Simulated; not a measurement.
# AsF2 (doublet): one geometry, many settings at a displaced geometry (v2)

What do other methods and options give for AsF2 (doublet) at this geometry, and how long do they take?

Method: the settings change from run to run; program: unnamed code, Gaussian basis.

21 further runs of the same task are left out: 7 that didn't finish, 14 set aside as unsound or not needed.

### 1 What is computed

The geometry is a PBE0/def2-TZVP stationary point (not a proven minimum) with its atoms shifted at random (size 0.100 Å). No spin-orbit coupling is included. The filled d shell of As may be among the frozen orbitals whatever the setting's name suggests; the logs give the count.

3 atoms, charge 0, spin multiplicity 2.

Atoms are counted from 1 here; the program's logs count them from 0.

Bond lengths: As1–F2 1.735 Å, As1–F3 1.719 Å. Angles: F2–As1–F3 96.4°.

### 2 HF/def2-SVP

in.yaml

```yaml
crystal:
  periodic: [false, false, false]
  atoms:
    - {symbol: As, position_ang: [0.042589, -0.384904, -0.002525]}
    - {symbol: F, position_ang: [-0.122286, 0.775161, -1.281524]}
    - {symbol: F, position_ang: [-0.045665, 0.742738, 1.291482]}
basis:
  gaussian: {orbitals: def2-SVP}
magnetization: {spin_polarized: true, initial_magnetization: 1}
hamiltonian: {xc: hf}
output: {orbitals: {seedname: orbitals}}
```

Started as:

```sh
> dft run in.yaml --threads 1 --pin off --events-out ev --progress --plain --max-ram 2393MiB
```

Standard output:

```text
Functional definition: HF
  name "HF"
  cite "Fock, Z. Phys. 61, 126 (1930) doi:10.1007/BF01340294"
  parent pbe
  exchange = exact_x
  correlation = 0
573 factors; integrals over basis functions are off by at most 5.0e-4 eV
mean field evaluation 1: about -66193.6626 eV, gradient 2.3e1 eV
mean field evaluation 2: about -66193.6834 eV, gradient 2.3e1 eV
mean field evaluation 4: about -66195.7816 eV, gradient 1.7e0 eV
mean field evaluation 8: about -66195.8206 eV, gradient 2.5e-1 eV
mean field -66195.82173022 eV, -2432.6515794459 hartree, gradient 5.2e-5 eV, S^2 0.767308; 0 other end points of the search recorded, 0 dependent functions left out
reference -66195.82173022 eV, -2432.6515794459 hartree; 26, 25 occupied and 34, 35 virtual orbitals, 573 factors
Total energy: -66195.82173022 eV, -2432.6515794459 hartree
```

It took 0.63 s on 1 thread of Arm Neoverse V2, shared host.

From the report: ⟨S²⟩ of the determinant 0.767 (pure doublet: 0.75).

### 3 BCCD/cc-pVDZ

in.yaml

```yaml
crystal:
  periodic: [false, false, false]
  atoms:
    - {symbol: As, position_ang: [0.042589, -0.384904, -0.002525]}
    - {symbol: F, position_ang: [-0.122286, 0.775161, -1.281524]}
    - {symbol: F, position_ang: [-0.045665, 0.742738, 1.291482]}
basis:
  gaussian: {orbitals: cc-pVDZ}
magnetization: {spin_polarized: false, initial_magnetization: 1}
hamiltonian: {xc: {name: B3LYP}}
correlation: {method: bccd, electrons: outside_noble_gas}
scf: {lower_state_search: light}
output: {forces: true}
```

Same command.

Standard output (excerpt; [...] marks lines left out):

```text
Functional definition: B3LYP
  name "B3LYP"
  cite "Stephens, Devlin, Chabalowski & Frisch, J. Phys. Chem. 98, 11623 (1994) doi:10.1021/j100096a001"
  cite "Becke, Phys. Rev. A 38, 3098 (1988) doi:10.1103/PhysRevA.38.3098"
  cite "Lee, Yang & Parr, Phys. Rev. B 37, 785 (1988) doi:10.1103/PhysRevB.37.785"
  cite "Vosko, Wilk & Nusair, Can. J. Phys. 58, 1200 (1980) doi:10.1139/p80-159"
[...]
589 factors; integrals over basis functions are off by at most 5.8e-4 eV
[...]
mean field -66275.61635429 eV, -2435.5839777940 hartree, gradient 4.8e-6 eV, S^2 0.750000; 0 other end points of the search recorded, 0 dependent functions left out
[...]
16 core orbitals not correlated: weight in the atoms' cores, before any rotation towards them, 0.997 or more for the frozen orbitals, at most 0.003 for the correlated occupied ones
reference -66206.32801336 eV, -2433.0376782300 hartree; 10, 9 occupied and 29, 30 virtual orbitals, 589 factors
second order -13.39137510 eV of doubles, -0.55986971 eV of singles
cycle   1  -13.00723185 eV  change    9.2e-1 eV  update   1.3e-1
[...]
cycle  12  -13.55450441 eV  change   -2.8e-6 eV  update   1.5e-6
[...]
Total energy: -66219.88251777 eV, -2433.5357970796 hartree
Atom 0 at     0.042589    -0.384904    -0.002525 Å, force     0.119750    -1.180996    -0.392646 eV/Å
Atom 1 at    -0.122286     0.775161    -1.281524 Å, force    -0.062263     0.428424    -0.520728 eV/Å
Atom 2 at    -0.045665     0.742738     1.291482 Å, force    -0.057487     0.752573     0.913374 eV/Å
Dipole moment:     0.055652    -0.500108     0.007848 e Å
```

Run time: 10 s. Hardware: 1 thread of Arm Neoverse V2, shared host.

From the report: correlation -13.5545 eV; largest double amplitude 0.06.

### 4 BCCD(T)/STO-3G

in.yaml

```yaml
crystal:
  periodic: [false, false, false]
  atoms:
    - {symbol: As, position_ang: [0.042589, -0.384904, -0.002525]}
    - {symbol: F, position_ang: [-0.122286, 0.775161, -1.281524]}
    - {symbol: F, position_ang: [-0.045665, 0.742738, 1.291482]}
basis:
  gaussian: {orbitals: STO-3G}
magnetization: {spin_polarized: true, initial_magnetization: 1}
hamiltonian: {xc: {name: B3LYP}, pseudopotentials: {relativity: none}}
correlation: {method: bccd_t, electrons: valence}
output: {forces: true}
```

Launched as before.

Standard output (excerpt; [...] marks lines left out):

```text
Functional definition: B3LYP
  name "B3LYP"
  cite "Stephens, Devlin, Chabalowski & Frisch, J. Phys. Chem. 98, 11623 (1994) doi:10.1021/j100096a001"
  cite "Becke, Phys. Rev. A 38, 3098 (1988) doi:10.1103/PhysRevA.38.3098"
  cite "Lee, Yang & Parr, Phys. Rev. B 37, 785 (1988) doi:10.1103/PhysRevB.37.785"
  cite "Vosko, Wilk & Nusair, Can. J. Phys. 58, 1200 (1980) doi:10.1139/p80-159"
[...]
322 factors; integrals over basis functions are off by at most 2.8e-5 eV
[...]
mean field -65506.32028926 eV, -2407.3128688516 hartree, gradient 5.7e-6 eV, S^2 0.750449; 0 other end points of the search recorded, 0 dependent functions left out
11 core orbitals not correlated: weight in the atoms' cores, before any rotation towards them, 1.000 or more for the frozen orbitals, at most 0.000 for the correlated occupied ones
reference -65451.49501012 eV, -2405.2980770053 hartree; 15, 14 occupied and 2, 3 virtual orbitals, 322 factors
second order -2.46645656 eV of doubles, -0.63746425 eV of singles
cycle   1  -2.57716989 eV  change    4.7e-1 eV  update   1.3e-1
[...]
cycle  13  -2.90283592 eV  change   -2.2e-6 eV  update   1.8e-6
perturbative correction -0.18886837 eV, -0.0069407847 hartree
[...]
Total energy: -65454.58671441 eV, -2405.4116950424 hartree
Atom 0 at     0.042589    -0.384904    -0.002525 Å, force     0.197288    -1.874440    -0.368646 eV/Å
Atom 1 at    -0.122286     0.775161    -1.281524 Å, force    -0.096699     0.785408    -0.339971 eV/Å
Atom 2 at    -0.045665     0.742738     1.291482 Å, force    -0.100589     1.089032     0.708616 eV/Å
Dipole moment:     0.007023    -0.062129     0.004841 e Å
```

Wall time 2.5 s (1 thread of Arm Neoverse V2, shared host).

From the report: ⟨S²⟩ of the determinant 0.750 (pure doublet: 0.75); correlation -3.0917 eV; largest double amplitude 0.08.

### 5 CCSD on ROHF/cc-pVDZ

in.yaml

```yaml
crystal:
  periodic: [false, false, false]
  atoms:
    - {symbol: As, position_ang: [0.042589, -0.384904, -0.002525]}
    - {symbol: F, position_ang: [-0.122286, 0.775161, -1.281524]}
    - {symbol: F, position_ang: [-0.045665, 0.742738, 1.291482]}
basis:
  gaussian: {orbitals: cc-pVDZ}
magnetization: {spin_polarized: false, initial_magnetization: 1}
correlation: {method: ccsd, electrons: valence}
accuracy: high
```

Launched as before.

Standard output (excerpt; [...] marks lines left out):

```text
Functional definition: HF
  name "HF"
  cite "Fock, Z. Phys. 61, 126 (1930) doi:10.1007/BF01340294"
  parent pbe
[...]
1080 factors; integrals over basis functions are off by at most 4.5e-9 eV
[...]
mean field -66207.09956968 eV, -2433.0660324020 hartree, gradient 8.4e-8 eV, S^2 0.750000; 0 other end points of the search recorded, 0 dependent functions left out
[...]
11 core orbitals not correlated: weight in the atoms' cores, before any rotation towards them, 1.000 or more for the frozen orbitals, at most 0.000 for the correlated occupied ones
reference -66207.09956968 eV, -2433.0660324020 hartree; 15, 14 occupied and 29, 30 virtual orbitals, 1080 factors
second order -13.05254972 eV of doubles, -0.07033175 eV of singles
cycle   1  -12.98611506 eV  change    1.4e-1 eV  update   1.0e-1
[...]
cycle  21  -13.40545672 eV  change  -8.0e-10 eV  update   2.1e-9
Total energy: -66220.50502640 eV, -2433.5586738499 hartree
```

It took 6 s on 1 thread of Arm Neoverse V2, shared host.

From the report: correlation -13.4055 eV; T1 0.016; largest double amplitude 0.06.

### 6 CCSDT on UHF/STO-3G

in.yaml

```yaml
crystal:
  periodic: [false, false, false]
  atoms:
    - {symbol: As, position_ang: [0.042589, -0.384904, -0.002525]}
    - {symbol: F, position_ang: [-0.122286, 0.775161, -1.281524]}
    - {symbol: F, position_ang: [-0.045665, 0.742738, 1.291482]}
basis:
  gaussian: {orbitals: STO-3G}
magnetization: {spin_polarized: true, initial_magnetization: 1}
correlation: {method: ccsdt, electrons: valence}
accuracy: high
```

The command is unchanged.

Standard output (excerpt; [...] marks lines left out):

```text
Functional definition: HF
  name "HF"
  cite "Fock, Z. Phys. 61, 126 (1930) doi:10.1007/BF01340294"
  parent pbe
[...]
425 factors; integrals over basis functions are off by at most 2.3e-8 eV
[...]
mean field -65452.41671450 eV, -2405.3319490165 hartree, gradient 1.6e-8 eV, S^2 0.756123; 0 other end points of the search recorded, 0 dependent functions left out
11 core orbitals not correlated: weight in the atoms' cores, before any rotation towards them, 1.000 or more for the frozen orbitals, at most 0.000 for the correlated occupied ones
reference -65452.41671450 eV, -2405.3319490165 hartree; 15, 14 occupied and 2, 3 virtual orbitals, 425 factors
second order -1.62992350 eV of doubles, -0.00000000 eV of singles
cycle   1  -1.84857375 eV  change   -2.2e-1 eV  update   9.6e-2
[...]
cycle  26  -2.29880581 eV  change   -2.1e-9 eV  update   1.1e-9
Total energy: -65454.71552031 eV, -2405.4164285717 hartree
```

Run time: 1.1 s. Hardware: 1 thread of Arm Neoverse V2, shared host.

From the report: ⟨S²⟩ of the determinant 0.756 (pure doublet: 0.75); correlation -2.2988 eV; T1 0.018; largest double amplitude 0.09.

### 7 NEVPT2(17,10)/cc-pVDZ

in.yaml

```yaml
crystal:
  periodic: [false, false, false]
  atoms:
    - {symbol: As, position_ang: [0.042589, -0.384904, -0.002525]}
    - {symbol: F, position_ang: [-0.122286, 0.775161, -1.281524]}
    - {symbol: F, position_ang: [-0.045665, 0.742738, 1.291482]}
basis:
  gaussian: {orbitals: cc-pVDZ}
magnetization: {spin_polarized: false, initial_magnetization: 1}
correlation: {method: sc_nevpt2, electrons: outside_noble_gas, active_space: {window: {electrons: 17, orbitals: 10}}}
accuracy: high
scf: {lower_state_search: off}
```

Same command.

Standard output (excerpt; [...] marks lines left out):

```text
Functional definition: HF
  name "HF"
  cite "Fock, Z. Phys. 61, 126 (1930) doi:10.1007/BF01340294"
  parent pbe
[...]
1080 factors; integrals over basis functions are off by at most 4.5e-9 eV
[...]
mean field -66207.09956968 eV, -2433.0660324020 hartree, gradient 8.4e-8 eV, S^2 0.750000; 0 other end points of the search recorded, 0 dependent functions left out
reference -66207.09956968 eV, -2433.0660324020 hartree; 26, 25 occupied and 29, 30 virtual orbitals, 1080 factors
state -66207.81815754 eV, -2433.0924400187 hartree
state -66207.81815754 eV, -2433.0924400187 hartree; corrected -66218.57223590 eV, -2433.4876451091 hartree
WARN: 1 active orbitals are nearly empty or full. The corrections depend on them more than the energy does, and are more stable in an active space without them
Total energy: -66218.57223590 eV, -2433.4876451091 hartree
Checks for a lower state left out: stability, starts, cluster_reference, orbital_swaps, neighbouring_geometries, increment
```

It took 4.2 s on 1 thread of Arm Neoverse V2, shared host.

From the report: 219 determinants; active occupations 2.00, 2.00, 2.00, 2.00, 2.00, 2.00, 2.00, 1.97, 1.00, 0.03. The report marks this result as in doubt.

### 8 MP2 on ROHF/cc-pVDZ

Edit in.yaml of step 7 so:

```diff
@@ -9,4 +9,3 @@
 magnetization: {spin_polarized: false, initial_magnetization: 1}
-correlation: {method: sc_nevpt2, electrons: outside_noble_gas, active_space: {window: {electrons: 17, orbitals: 10}}}
-accuracy: high
-scf: {lower_state_search: off}
+correlation: {method: mp2, electrons: outside_noble_gas}
+output: {forces: true}
```

The command is unchanged.

Standard output (excerpt; [...] marks lines left out):

```text
Functional definition: HF
  name "HF"
  cite "Fock, Z. Phys. 61, 126 (1930) doi:10.1007/BF01340294"
  parent pbe
[...]
589 factors; integrals over basis functions are off by at most 5.8e-4 eV
[...]
mean field -66207.09907464 eV, -2433.0660142093 hartree, gradient 2.2e-6 eV, S^2 0.750000; 0 other end points of the search recorded, 0 dependent functions left out
[...]
16 core orbitals not correlated: weight in the atoms' cores, before any rotation towards them, 0.997 or more for the frozen orbitals, at most 0.003 for the correlated occupied ones
reference -66207.09907464 eV, -2433.0660142093 hartree; 10, 9 occupied and 29, 30 virtual orbitals, 589 factors
second order -12.63346824 eV of doubles, -0.06785427 eV of singles
[...]
Total energy: -66219.80039715 eV, -2433.5327792023 hartree
Atom 0 at     0.042589    -0.384904    -0.002525 Å, force     0.124612    -1.225382    -0.394654 eV/Å
Atom 1 at    -0.122286     0.775161    -1.281524 Å, force    -0.067365     0.451019    -0.612231 eV/Å
Atom 2 at    -0.045665     0.742738     1.291482 Å, force    -0.057248     0.774363     1.006885 eV/Å
Dipole moment:     0.052693    -0.473375     0.007989 e Å
```

It took 1.9 s on 1 thread of Arm Neoverse V2, shared host.

### 9 CCSD on ROHF/cc-pVDZ

Edit in.yaml of step 8 so:

```diff
@@ -9,3 +9,3 @@
 magnetization: {spin_polarized: false, initial_magnetization: 1}
-correlation: {method: mp2, electrons: outside_noble_gas}
+correlation: {method: ccsd, electrons: outside_noble_gas}
 output: {forces: true}
```

The command is unchanged.

Standard output (excerpt; [...] marks lines left out):

```text
Functional definition: HF
  name "HF"
  cite "Fock, Z. Phys. 61, 126 (1930) doi:10.1007/BF01340294"
  parent pbe
[...]
589 factors; integrals over basis functions are off by at most 5.8e-4 eV
[...]
mean field -66207.09907464 eV, -2433.0660142093 hartree, gradient 2.2e-6 eV, S^2 0.750000; 0 other end points of the search recorded, 0 dependent functions left out
16 core orbitals not correlated: weight in the atoms' cores, before any rotation towards them, 0.997 or more for the frozen orbitals, at most 0.003 for the correlated occupied ones
reference -66207.09907464 eV, -2433.0660142093 hartree; 10, 9 occupied and 29, 30 virtual orbitals, 589 factors
second order -12.63346824 eV of doubles, -0.06785427 eV of singles
cycle   1  -12.58585514 eV  change    1.2e-1 eV  update   1.0e-1
[...]
cycle  12  -12.99215107 eV  change   -1.8e-6 eV  update   1.3e-6
[...]
Total energy: -66220.09122570 eV, -2433.5434669546 hartree
Atom 0 at     0.042589    -0.384904    -0.002525 Å, force     0.126687    -1.243783    -0.393429 eV/Å
Atom 1 at    -0.122286     0.775161    -1.281524 Å, force    -0.066875     0.460144    -0.559337 eV/Å
Atom 2 at    -0.045665     0.742738     1.291482 Å, force    -0.059812     0.783640     0.952766 eV/Å
Dipole moment:     0.054949    -0.493784     0.007797 e Å
```

Wall time 5.5 s (1 thread of Arm Neoverse V2, shared host).

From the report: correlation -12.9922 eV; T1 0.019; largest double amplitude 0.06.

### 10 CISD/STO-3G

Edit in.yaml of step 9 so:

```diff
@@ -7,5 +7,6 @@
 basis:
-  gaussian: {orbitals: cc-pVDZ}
+  gaussian: {orbitals: STO-3G, fitting: {mean_field: def2-universal-jkfit}, point_charges: [{charge: 0.50, position_ang: [3.266, 0.162, 0.563]}]}
 magnetization: {spin_polarized: false, initial_magnetization: 1}
-correlation: {method: ccsd, electrons: outside_noble_gas}
+correlation: {active_space: {ras: {orbitals: [14, 1, 2], electrons: 29, max_holes: 2, max_particles: 2}, fixed_orbitals: true}}
+scf: {lower_state_search: off}
 output: {forces: true}
```

Same command.

Standard output (excerpt; [...] marks lines left out):

```text
Functional definition: HF
  name "HF"
  cite "Fock, Z. Phys. 61, 126 (1930) doi:10.1007/BF01340294"
  parent pbe
[...]
420 factors; integrals over basis functions are off by at most 1.7e-2 eV
[...]
mean field -65452.29500064 eV, -2405.3274761144 hartree, gradient 2.2e-6 eV, S^2 0.750000; 0 other end points of the search recorded, 0 dependent functions left out
reference -65452.29500064 eV, -2405.3274761144 hartree; 26, 25 occupied and 2, 3 virtual orbitals, 420 factors
state -65454.45699157 eV, -2405.4069278158 hartree
[...]
Total energy: -65454.45699157 eV, -2405.4069278158 hartree
Atom 0 at     0.042589    -0.384904    -0.002525 Å, force     0.201499    -1.815418    -0.434154 eV/Å
Atom 1 at    -0.122286     0.775161    -1.281524 Å, force    -0.125238     0.732856    -0.277320 eV/Å
Atom 2 at    -0.045665     0.742738     1.291482 Å, force    -0.120415     1.094807     0.697463 eV/Å
Dipole moment:    -0.045062    -0.070198    -0.011916 e Å
Checks for a lower state left out: starts, cluster_reference, orbital_swaps, neighbouring_geometries, increment
```

Run time: 0.48 s. Hardware: 1 thread of Arm Neoverse V2, shared host.

From the report: 2,271 determinants.

### 11 All runs side by side

Where basis and cores are those of an earlier UCCSDT(Q)/cc-pVDZ run (-66220.4064 eV), and the state is the same kind, the miss against it is given. † marks a result that the program doubts.

| level | correlated | functions | energy (eV) | from UCCSDT(Q) (meV) | time |
| --- | --- | --- | --- | --- | --- |
| HF/def2-SVP |  | 60 | -66195.8217 |  | 0.63 s |
| BCCD/cc-pVDZ (on B3LYP orbitals) | outside noble gas | 55 | -66219.8825 | 523.9 | 10 s |
| BCCD(T)/STO-3G (on B3LYP orbitals) | valence | 28 | -65454.5867 |  | 2.5 s |
| CCSD on ROHF/cc-pVDZ | valence | 55 | -66220.5050 |  | 6 s |
| CCSDT on UHF/STO-3G | valence | 28 | -65454.7155 |  | 1.1 s |
| NEVPT2(17,10)/cc-pVDZ † | outside noble gas | 55 | -66218.5722 | 1834.2 | 4.2 s |
| MP2 on ROHF/cc-pVDZ | outside noble gas | 55 | -66219.8004 | 606.0 | 1.9 s |
| CCSD on ROHF/cc-pVDZ | outside noble gas | 55 | -66220.0912 | 315.2 | 5.5 s |
| CISD/STO-3G (beside a point charge) | valence | 28 | -65454.4570 |  | 0.48 s |

### 12 Summary of results

| quantity | value |
| --- | --- |
| runs | 9 |
| quickest | CISD/STO-3G (beside a point charge), 0.48 s |
| slowest | BCCD/cc-pVDZ (on B3LYP orbitals), 10 s |

What this shows: Total energies in different bases, with other cores or another treatment of relativity can't be set against each other. BCCD/cc-pVDZ (on B3LYP orbitals) took 21 times as long as CISD/STO-3G (beside a point charge); the jobs differ in more than the method. Among the correlated runs with a miss given, it spans +315 to +1834 meV. Cores frozen from Kohn-Sham orbitals shift the total energy.
